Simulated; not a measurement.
**C: stress in a strained cell**

Aim: deform C (zz strain of -1 %) and compute stress, forces and field gradients with LAPW, PAW and all-electron datasets made for the crystal.

Computed with an electronic-structure code (DFT PBEsol, scalar-relativistic, unless a step's input says otherwise).

### 1 The structure to begin with

It takes space group R-3m (No. 166, trigonal). Conventional cell: a = 2.460 Å, b = 2.460 Å, c = 33.450 Å, α = 90.00°, β = 90.00°, γ = 120.00°. C (site symmetry 3m) has 3 C at 1.42 Å as nearest neighbours.

As a file:

```xyz
4
Lattice="1.2300 0.7101 11.1500 -1.2300 0.7101 11.1500 0.0000 -1.4203 11.1500" Properties=species:S:1:pos:R:3 pbc="T T T"
C     0.0000    0.0000    1.6725
C     0.0000    0.0000   31.7775
C     0.0000    0.0000    9.4664
C     0.0000    0.0000   23.9837
```

Atoms are numbered in the order of the input: C1, C2, C3, C4.

### 2 The deformed structure

Space group R-3m before, R-3m after.

### 3 Full-potential LAPW

Contents of input.yaml:

```yaml
crystal:
  lattice:
    - [1.2299994602, 0.7101405194, 11.0385]
    - [-1.2299994602, 0.7101405194, 11.0385]
    - [0.0, -1.4202810389, 11.0385]
  atoms:
    - { symbol: C, position: [0.05, 0.05, 0.05] }
    - { symbol: C, position: [0.95, 0.95, 0.95] }
    - { symbol: C, position: [0.283, 0.283, 0.283] }
    - { symbol: C, position: [0.717, 0.717, 0.717] }
kpoints:
  mp_grid: { grid: [15, 15, 15] }
  band_path:
    path:
      - [0.0, 0.0, 0.0]
      - [0.5, 0.5, 0.5]
      - [0.8305741713, 0.1694258287, 0.5]
      - [0.5, -0.1694258287, 0.1694258287]
      - [0.5, 0.0, 0.0]
      - [0.0, 0.0, 0.0]
      - [0.3347129143, -0.3347129143, 0.0]
      - [0.6652870857, 0.0, 0.3347129143]
      - [0.5, 0.0, 0.5]
    npoints: 5
scf:
  occupations: { method: fermi_dirac, width: 0.08 }
hamiltonian:
  xc: pbesol
  pseudopotentials: { kind: all_electron, lapw: { basis_error: 0.001 } }
output:
  forces: true
  stress: true
  eigenvalues: true
```

Launch:

```console
> dft run input.yaml --threads 1 --pin off --max-ram 6144MiB --backend cpu --events-out ev --progress --plain --runs-dir out
```

Standard output (excerpt; [...] marks lines left out):

```text
LAPW: plane waves up to 11.763 Å⁻¹, error target 1.0e-3 eV per atom; small_component_spin mean_spin; C in spheres of 0.710 Å, 6 of its electrons in bands, Dirac shells []
[...]
Pseudopotentials: kind: all_electron
Pseudopotential: C, LAPW, valence charge 6, Koelling and Harmon's equation, gaussian nucleus
Functional definition: PBEsol
[...]
Crystal: 4 atoms, lattice volume = 57.851 Å³
Basis set: ecut = 527.1921659392765 eV, 1595 PW (Γ), FFT grids on a1−a3, a2−a3, a3, exchange–correlation at level 2
Bands: 16, of which v1, the nominal top of the filled ones, is band 12 counted from 1 (11 counted from 0)
Symmetry: 12 space group operations
Space group: R-3m (ITA 166), of the structure as read, at distance tolerance 3.9e-5 Å
k-points: 344 of 3375
[...]
SCF iter   1: F=—  HF=-4132.989745 eV  |F-HF|=—  |Δ(HF+E_count)|=         —  Δρ=9.97e-2  dr2=5.15e0  ethr=2.13e-2  ⟨swp⟩=2.4  Hψ=37265  notcnv=0
[...]
the basis was enlarged: its passes take 120.2 KiB over the memory plan, 1 of 1 planned eigensolver slots
[...]
SCF iter   7: F=-4130.468506 eV  HF=-4130.468506 eV  |F-HF|=8.59e-8  |Δ(HF+E_count)|=   4.50e-7  Δρ=1.66e-5  dr2=5.02e-8  ethr=1.31e-8  ⟨swp⟩=3.0  Hψ=13419  notcnv=0
[...]
NSCF: frozen V_eff on 41 k-points
SCF converged after 7 iterations
Free energy (F): -4130.468506 eV
[...]
E sigma→0 (E₀):  -4130.467443 eV
Entropy (-TS):   -0.002126 eV (-0.532 meV/atom)
Fermi energy:    2.658125 eV
[...]
--- Forces (eV/Å), atoms counted from 1 ---
  atom   1  C      0.00000000    -0.00000000     0.19953963
  atom   2  C      0.00000000     0.00000000    -0.19953963
  atom   3  C      0.00000000    -0.00000000     0.14927723
  atom   4  C      0.00000000     0.00000000    -0.14927723
[...]
--- Stress (GPa, compression-positive) ---
       -0.433218       0.000000       0.000000
        0.000000      -0.433218      -0.000000
        0.000000      -0.000000       0.448400
  P = ⅓ Tr σ = -0.1393 GPa (-1.393 kbar)
--- Band table (eV; the first three rows and the last of 344) ---
  k-point 0: bands = ["-261.8636", "-261.8636", "-261.8280", "-261.8280", "-16.9473", "-16.7808", "-5.5384", "-4.4887", "-0.3361", "-0.3361", "-0.3257", "-0.3257", "5.8580", "7.8282", "8.8893", "10.9942"]
[...]
```

It took 3.9 min on 1 thread of Arm Neoverse V1, shared host; peak memory 1.6 GiB.

Result: pressure -0.14 GPa; no gap; largest force 0.200 eV/Å.

### 4 PAW with frozen cores

Contents of input.yaml:

```yaml
crystal:
  lattice:
    - [1.2299994602, 0.7101405194, 11.0385]
    - [-1.2299994602, 0.7101405194, 11.0385]
    - [0.0, -1.4202810389, 11.0385]
  atoms:
    - { symbol: C, position: [0.05, 0.05, 0.05] }
    - { symbol: C, position: [0.95, 0.95, 0.95] }
    - { symbol: C, position: [0.283, 0.283, 0.283] }
    - { symbol: C, position: [0.717, 0.717, 0.717] }
kpoints:
  mp_grid: { grid: [15, 15, 15] }
scf:
  occupations: { method: fermi_dirac, width: 0.08 }
hamiltonian:
  xc: pbesol
  pseudopotentials: { kind: paw }
output:
  forces: true
  stress: true
  eigenvalues: true
  efg: { contact_densities: true }
```

Launch:

```console
> dft run input.yaml --threads 1 --pin off --max-ram 6144MiB --backend cpu --events-out ev --progress --plain --runs-dir out
```

Standard output:

```text
basis.fft_grid_basis auto: the FFT boxes are laid along the combinations [[1, 0, -1], [0, 1, -1], [0, 0, 1]] of the cell's own vectors, 2.460, 2.460 and 11.129 Å long. The dense box has 18×18×75 points. Along the cell's own vectors, as sized, it would have 75×75×75, 17.36 times as many. Of the 12 symmetry operations that the crystal satisfies within crystal.symmetry.tolerance (time reversal apart; of a slab, those that keep its plane) the dense box along the cell's own vectors carries 12, and the one as laid loses 8 of those. basis.fft_grid_basis: typed keeps the cell's own vectors: state it where this run's energies or levels are differenced outside the engine with another run's, or held beside a run that keeps those vectors.
Engine: dft
Pseudopotentials: kind: paw
Pseudopotential: C, paw, valence charge 4, recommended cutoff 420 eV (normal)
[... 1 set-up line as earlier in the session ...]
  exchange = pbesol_x
  correlation = pbesol_c
Crystal: 4 atoms, lattice volume = 57.851 Å³
Basis set: ecut = 420 eV, 1099 PW (Γ), FFT grids on a1−a3, a2−a3, a3, exchange–correlation on 36×36×150 points (8 copies of the dense FFT grid, shifted against one another)
Bands: 12, of which v1, the nominal top of the filled ones, is band 8 counted from 1 (7 counted from 0)
[... 2 set-up lines as earlier in the session ...]
k-points: 344 of 3375
Non-local potential: C, projectors of the file, l = 0: 2, l = 1: 2, l = 2: 1
PAW form: soft (Blöchl's): semilocal exchange-correlation on the pseudo side does not see the compensation charge
PAW frozen core: C, regenerated for the run's functional, and the local potential with it (the file was generated under x = pbe(κ = 0.804, μ = 0.2195149727645171), c = pbe(β = 0.06672455060314922))
PAW one-centre angular grid: C, 110 points (default); XC on 64 Gauss nodes
Initial density: superposition of atomic densities (neutral atoms: chi_scale 0, normalization atom), corrected by the library's trained network
Initial wavefunctions: pseudopotential atomic-orbital guess
Functional: x = pbesol(κ = 0.804, μ = 0.12345679012345678), c = pbesol(β = 0.046)
SCF iter   1: F=—  HF=-986.744858 eV  |F-HF|=—  |Δ(HF+E_count)|=         —  Δρ=2.99e-3  dr2=5.52e-3  ethr=1.77e-3  ⟨swp⟩=5.7  Hψ=25919  notcnv=0
preconditioner: auto → LDOS  [metal: Δε(μ)=0.392 eV  Ē_g=15.245 eV  σ=0.080 eV  W_gap=0.49  n_scr=6 (ndim 8)  ℏωp=19.5 eV  f_vac=0.391  D(μ)=0.12/eV (n_scr^D=2)  β→1.0]
SCF iter   2: F=—  HF=-986.749291 eV  |F-HF|=—  |Δ(HF+E_count)|=   4.43e-3  Δρ=1.86e-3  dr2=8.87e-3  ethr=3.45e-5  ⟨swp⟩=2.2  Hψ=10973  notcnv=0
SCF iter   3: F=—  HF=-986.747009 eV  |F-HF|=—  |Δ(HF+E_count)|=   2.28e-3  Δρ=6.02e-4  dr2=7.92e-4  ethr=3.45e-5  ⟨swp⟩=2.5  Hψ=8005  notcnv=0
SCF iter   4: F=—  HF=-986.746784 eV  |F-HF|=—  |Δ(HF+E_count)|=   2.26e-4  Δρ=1.21e-4  dr2=1.73e-5  ethr=4.95e-6  ⟨swp⟩=2.4  Hψ=5734  notcnv=0
SCF iter   5: F=—  HF=-986.746777 eV  |F-HF|=—  |Δ(HF+E_count)|=   6.48e-6  Δρ=7.02e-5  dr2=2.68e-6  ethr=1.08e-7  ⟨swp⟩=2.1  Hψ=6528  notcnv=0
SCF iter   6: F=-986.746776 eV  HF=-986.746776 eV  |F-HF|=1.26e-8  |Δ(HF+E_count)|=   6.52e-7  Δρ=4.04e-6  dr2=6.30e-9  ethr=6.25e-10  ⟨swp⟩=5.7  Hψ=24809  notcnv=0
SCF 1 converged in 6 iterations: F = -986.746776 eV  dr2 = 6.30e-9
SCF converged after 6 iterations
Free energy (F): -986.746776 eV
Harris-Foulkes:  -986.746776 eV  (|F-HF|=1.26e-8)
Internal energy: -986.744650 eV  (E = F + TS)
E sigma→0 (E₀):  -986.745713 eV
Entropy (-TS):   -0.002126 eV (-0.532 meV/atom)
Fermi energy:    2.533102 eV
--- Per-component energies (eV) ---
  E_band       = -105.654037
  E_kinetic    = 363.183273
  E_local      = -2303.011755  (includes V_loc(G=0)·N_el)
  E_nonlocal   = 109.634583
  E_hartree    = 994.432887
  E_xc         = -190.329718
  E_vxc        = -236.538875  (∫ρ·V_xc dr)
  E_paw        = -381.909207  (= ΣΔE_a)
  E_vpaw       = -27.789104  (= ΣTr[D̂ρ^β])
  E_aug_tail   = 0.000032  (compensation charges beyond the density's cutoff)
  E_ewald      = 421.170854
  E_core_change = 0.084402  (= ΣΔE_core)
  E_smearing   = -0.002126  (= −TS)
  E_closure    = -0.000000  (closes the sum)
  Σ components = -986.746776   (vs F -986.746776, Δ=0.00e0)
--- Forces (eV/Å), atoms counted from 1 ---
  atom   1  C     -0.00000000    -0.00000000     0.19915119
  atom   2  C      0.00000000     0.00000000    -0.19915119
  atom   3  C      0.00000000    -0.00000000     0.14965499
  atom   4  C      0.00000000     0.00000000    -0.14965499
  max |Σ_I F_I| component: 2.78e-17 eV/Å
--- Stress (GPa, compression-positive) ---
       -0.388345       0.000000       0.000000
        0.000000      -0.388345      -0.000000
        0.000000      -0.000000       0.443292
  P = ⅓ Tr σ = -0.1111 GPa (-1.111 kbar)
--- PAW observables at the nuclei: V_zz in 10²¹ V/m², potentials from the cell's mean, atoms counted from 1 ---
  atom   1  C  V_zz =    +2.460438   η = 0.0000   by run symmetry: allowed
            electrostatic potential = -408.141280 V   contact ρ = 859.934151 e/Å³
  atom   2  C  V_zz =    +2.460438   η = 0.0000   by run symmetry: allowed
            electrostatic potential = -408.141280 V   contact ρ = 859.934151 e/Å³
  atom   3  C  V_zz =    +2.360835   η = 0.0000   by run symmetry: allowed
            electrostatic potential = -408.162013 V   contact ρ = 859.903208 e/Å³
  atom   4  C  V_zz =    +2.360835   η = 0.0000   by run symmetry: allowed
            electrostatic potential = -408.162013 V   contact ρ = 859.903208 e/Å³
--- Band table (eV; the first three rows and the last of 344) ---
  k-point 0: bands = ["-17.0723", "-16.9055", "-5.6671", "-4.6175", "-0.4536", "-0.4536", "-0.4430", "-0.4430", "5.7331", "7.7024", "8.7648", "10.8844"]
  k-point 1: bands = ["-16.9663", "-16.8006", "-5.5384", "-4.4931", "-0.8820", "-0.8659", "-0.6811", "-0.6670", "5.8762", "7.8321", "8.9003", "10.9267"]
  k-point 2: bands = ["-16.6490", "-16.4866", "-5.1547", "-4.1225", "-2.0197", "-1.9913", "-1.2561", "-1.2362", "6.3056", "8.2208", "9.3049", "10.9255"]
  k-point 343: bands = ["-16.9662", "-16.8006", "-5.5378", "-4.4938", "-0.8820", "-0.8657", "-0.6812", "-0.6671", "6.2545", "6.7972", "10.4271", "10.9167"]
```

Run time: 17 s. Hardware: 1 thread of Arm Neoverse V1, shared host; peak memory 0.47 GiB.

This run gives: pressure -0.11 GPa; no gap; largest force 0.199 eV/Å; Vzz C1 2.46 (η = 0.00), C3 2.36 (η = 0.00) (10²¹ V/m²).

### 5 Datasets made for this crystal

input.yaml: that of step 4 with these lines changed.

```diff
@@ -16,3 +16,3 @@
   xc: pbesol
-  pseudopotentials: { kind: paw }
+  pseudopotentials: { kind: all_electron, datasets: crystal }
 output:
```

Launch:

```console
> dft run input.yaml --threads 1 --pin off --max-ram 6144MiB --backend cpu --events-out ev --progress --plain --runs-dir out
```

Standard output:

```text
basis.fft_grid_basis auto: the FFT boxes are laid along the combinations [[1, 0, -1], [0, 1, -1], [0, 0, 1]] of the cell's own vectors, 2.460, 2.460 and 11.129 Å long. The dense box has 20×20×90 points. Along the cell's own vectors, as sized, it would have 90×90×90, 20.25 times as many. Of the 12 symmetry operations that the crystal satisfies within crystal.symmetry.tolerance (time reversal apart; of a slab, those that keep its plane) the dense box along the cell's own vectors carries 12, and the one as laid loses 8 of those. basis.fft_grid_basis: typed keeps the cell's own vectors: state it where this run's energies or levels are differenced outside the engine with another run's, or held beside a run that keeps those vectors.
hamiltonian.pseudopotentials.datasets: crystal makes datasets for this crystal and solves the spheres of its atoms anew in each pass: cutoff 600.0 eV, the density's 2400.0 eV; for an error of 0.50 meV an atom under PBE, 2.0 meV for the cell; an energy difference from a run of another recipe may be off by several times the error for the cell, under r2SCAN by more, where some 0.1 meV an atom stays at smaller errors; C in spheres of 0.709 Å, 4 of its electrons in bands
band count auto-derived: 15 (N_el = 16.0; filled up to band 8; 12 by the electrons, moments and atoms)
[... 2 set-up lines as earlier in the session ...]
Pseudopotential: C, paw, valence charge 4, recommended cutoff 600 eV (normal), Koelling and Harmon's equation, gaussian nucleus
[... 3 set-up lines as earlier in the session ...]
Crystal: 4 atoms, lattice volume = 57.851 Å³
Basis set: ecut = 600 eV, 1905 PW (Γ), FFT grids on a1−a3, a2−a3, a3, exchange–correlation on 40×40×180 points (8 copies of the dense FFT grid, shifted against one another)
Bands: 15, of which v1, the nominal top of the filled ones, is band 8 counted from 1 (7 counted from 0)
[... 2 set-up lines as earlier in the session ...]
k-points: 344 of 3375
Non-local potential: C, projectors of the file, l = 0: 1, l = 1: 1
[... 1 set-up line as earlier in the session ...]
PAW one-centre angular grid: C, 110 points (default); XC on its mesh's 1855 points in the sphere
Initial density: superposition of atomic densities (neutral atoms: chi_scale 0, normalization atom)
[... 2 set-up lines as earlier in the session ...]
iter 1 solved again at ethr=3.26e-2 eV; its pass at ethr=1.00e-1 eV (dr2=5.21e0 eV) is discarded
SCF iter   1: F=—  HF=-4132.474541 eV  |F-HF|=—  |Δ(HF+E_count)|=         —  Δρ=1.05e-1  dr2=5.36e0  ethr=3.26e-2  ⟨swp⟩=2.7  Hψ=32532  notcnv=0
preconditioner: auto → LDOS  [metal: Δε(μ)=0.301 eV  Ē_g=18.402 eV  σ=0.080 eV  W_gap=0.48  n_scr=6 (ndim 8)  ℏωp=19.5 eV  f_vac=0.364  D(μ)=0.12/eV (n_scr^D=2)  β→1.0]
SCF iter   2: F=—  HF=-4130.800167 eV  |F-HF|=—  |Δ(HF+E_count)|=    1.67e0  Δρ=3.50e-2  dr2=7.71e-1  ethr=3.26e-2  ⟨swp⟩=4.6  Hψ=16806  notcnv=0  defer=99
SCF iter   3: F=—  HF=-4130.493756 eV  |F-HF|=—  |Δ(HF+E_count)|=   3.06e-1  Δρ=1.15e-2  dr2=8.41e-2  ethr=4.82e-3  ⟨swp⟩=4.1  Hψ=15695  notcnv=0  defer=99
iter 4 solved again at ethr=2.64e-5 eV; its pass at ethr=5.25e-4 eV (dr2=4.22e-3 eV) is discarded
SCF iter   4: F=—  HF=-4130.472045 eV  |F-HF|=—  |Δ(HF+E_count)|=   2.17e-2  Δρ=2.95e-3  dr2=4.47e-3  ethr=2.64e-5  ⟨swp⟩=2.2  Hψ=23346  notcnv=0  defer=26
SCF iter   5: F=—  HF=-4130.471077 eV  |F-HF|=—  |Δ(HF+E_count)|=   9.68e-4  Δρ=7.99e-4  dr2=3.27e-4  ethr=2.64e-5  ⟨swp⟩=3.1  Hψ=9843  notcnv=0  defer=17
SCF iter   6: F=—  HF=-4130.470991 eV  |F-HF|=—  |Δ(HF+E_count)|=   8.55e-5  Δρ=1.56e-4  dr2=1.80e-5  ethr=2.05e-6  ⟨swp⟩=2.1  Hψ=10978  notcnv=0  defer=15
SCF iter   7: F=—  HF=-4130.470975 eV  |F-HF|=—  |Δ(HF+E_count)|=   1.58e-5  Δρ=4.30e-5  dr2=2.19e-6  ethr=1.12e-7  ⟨swp⟩=3.6  Hψ=10710  notcnv=0  defer=4
SCF iter   8: F=-4130.470975 eV  HF=-4130.470975 eV  |F-HF|=7.98e-8  |Δ(HF+E_count)|=   1.46e-7  Δρ=1.55e-5  dr2=9.73e-8  ethr=1.37e-8  ⟨swp⟩=3.0  Hψ=9028  notcnv=0  defer=1
SCF 1 converged in 8 iterations: F = -4130.470968 eV  dr2 = 9.73e-8
  Residual-converged pass: ⟨swp⟩=4.5  Hψ=13592  notcnv=0  max |occ|·‖R‖ = 6.7e-6 eV (tolerance 6.7e-6 eV)  dr2=9.88e-8  dr2_onsite=6.24e-8  max |Δocc| = 8.3e-10
SCF converged after 8 iterations
Free energy (F): -4130.470968 eV
Harris-Foulkes:  -4130.470968 eV  (|F-HF|=7.98e-8)
Internal energy: -4130.468842 eV  (E = F + TS)
E sigma→0 (E₀):  -4130.469905 eV
Entropy (-TS):   -0.002126 eV (-0.532 meV/atom)
Past the cutoff: the bands carry plane waves up to 1.75 times it, of which those up to 1.5 times it add -0.000163 eV an atom, each by itself; the spheres take 0.000156 eV an atom off the energy for waves past 1.75 times it
By the cutoff:   a pressure is off by up to 0.006 GPa (1.2 times the spheres' own share and the shells' term, over an atom's volume, and 0.004 GPa: a bound that held against runs at twice the plane waves)
Past the cutoffs: a stress includes 0.0009 GPa for waves and charges beyond them, in addition to the slope of what the spheres take
In the spheres:  the bands' charges fall short by 2.1e-7 e at most (sound up to 1e-3)
Fermi energy:    2.657978 eV
--- Per-component energies (eV) ---
  The terms above E_closure are by the made datasets' own strengths, without shells solved beside the bands.
--- Forces (eV/Å), atoms counted from 1 ---
  atom   1  C      0.00000000    -0.00000000     0.19964130
  atom   2  C     -0.00000000     0.00000000    -0.19964130
  atom   3  C     -0.00000000    -0.00000000     0.14924918
  atom   4  C      0.00000000     0.00000000    -0.14924918
  max |Σ_I F_I| component: 3.70e-17 eV/Å
--- Stress (GPa, compression-positive) ---
       -0.434754       0.000000       0.000000
        0.000000      -0.434754      -0.000000
        0.000000      -0.000000       0.452625
  P = ⅓ Tr σ = -0.1390 GPa (-1.390 kbar)
--- PAW observables at the nuclei: V_zz in 10²¹ V/m², potentials from the cell's mean, atoms counted from 1 ---
  atom   1  C  V_zz =    +2.675836   η = 0.0000   by run symmetry: allowed
            electrostatic potential = -407.318016 V   contact ρ = 860.071677 e/Å³
  atom   2  C  V_zz =    +2.675836   η = 0.0000   by run symmetry: allowed
            electrostatic potential = -407.318016 V   contact ρ = 860.071677 e/Å³
  atom   3  C  V_zz =    +2.574487   η = 0.0000   by run symmetry: allowed
            electrostatic potential = -407.337555 V   contact ρ = 860.040559 e/Å³
  atom   4  C  V_zz =    +2.574487   η = 0.0000   by run symmetry: allowed
            electrostatic potential = -407.337555 V   contact ρ = 860.040559 e/Å³
--- Band table (eV; the first three rows and the last of 344) ---
  k-point 0: bands = ["-16.9472", "-16.7806", "-5.5384", "-4.4887", "-0.3362", "-0.3362", "-0.3258", "-0.3258", "5.8581", "7.8282", "8.8894", "10.9940", "10.9940"]
  k-point 1: bands = ["-16.8412", "-16.6757", "-5.4100", "-4.3645", "-0.7640", "-0.7478", "-0.5635", "-0.5491", "6.0012", "7.9579", "9.0250", "11.0372", "11.0794"]
  k-point 2: bands = ["-16.5238", "-16.3615", "-5.0267", "-3.9943", "-1.9001", "-1.8714", "-1.1366", "-1.1165", "6.4307", "8.3466", "9.4294", "11.0376", "11.1242"]
  k-point 343: bands = ["-16.8412", "-16.6757", "-5.4095", "-4.3655", "-0.7640", "-0.7478", "-0.5635", "-0.5491", "6.3802", "6.9214", "10.5535", "11.0269", "11.0863"]
```

It took 90 s on 1 thread of Arm Neoverse V1, shared host; peak memory 1.7 GiB.

This run gives: pressure -0.14 GPa; no gap; largest force 0.200 eV/Å; Vzz C1 2.68 (η = 0.00), C3 2.57 (η = 0.00) (10²¹ V/m²).

### 6 Side by side

Stress (GPa, compression positive):

| method | xx | yy | zz | yz | xz | xy |
| --- | --- | --- | --- | --- | --- | --- |
| LAPW | -0.43 | -0.43 | 0.45 | 0.00 | 0.00 | 0.00 |
| PAW | -0.39 | -0.39 | 0.44 | 0.00 | 0.00 | 0.00 |
| crystal datasets | -0.43 | -0.43 | 0.45 | 0.00 | 0.00 | 0.00 |

Forces (eV/Å):

| atom | LAPW x | LAPW y | LAPW z | PAW x | PAW y | PAW z | crystal datasets x | crystal datasets y | crystal datasets z |
| --- | --- | --- | --- | --- | --- | --- | --- | --- | --- |
| C1 | 0.000 | 0.000 | 0.200 | 0.000 | 0.000 | 0.199 | 0.000 | 0.000 | 0.200 |
| C2 | 0.000 | 0.000 | -0.200 | 0.000 | 0.000 | -0.199 | 0.000 | 0.000 | -0.200 |
| C3 | 0.000 | 0.000 | 0.149 | 0.000 | 0.000 | 0.150 | 0.000 | 0.000 | 0.149 |
| C4 | 0.000 | 0.000 | -0.149 | 0.000 | 0.000 | -0.150 | 0.000 | 0.000 | -0.149 |

| method | pressure (GPa) | largest force (eV/Å) | Vzz C1 (10²¹ V/m²) | Vzz C3 (10²¹ V/m²) | SCF cycles, all passes |
| --- | --- | --- | --- | --- | --- |
| LAPW | -0.14 | 0.200 | – | – | 7 |
| PAW | -0.11 | 0.199 | 2.46 | 2.36 | 6 |
| crystal datasets | -0.14 | 0.200 | 2.68 | 2.57 | 8 |

### 7 Outcome

| quantity | value |
| --- | --- |
| pressure | LAPW -0.14, PAW -0.11, crystal datasets -0.14 GPa |
| largest shear or deviatoric stress (LAPW) | 0.59 GPa |

In words: The largest part of the stress beyond the pressure is 0.59 GPa in size, in the zz component; the atoms are carried along and not relaxed. No run of the undeformed cell stands beside it, so the pressure holds what the given cell had before the change. PAW: stress within 0.04 GPa of LAPW, forces within 1 meV/Å. Crystal datasets: stress within 0.01 GPa of LAPW, forces within 1 meV/Å.
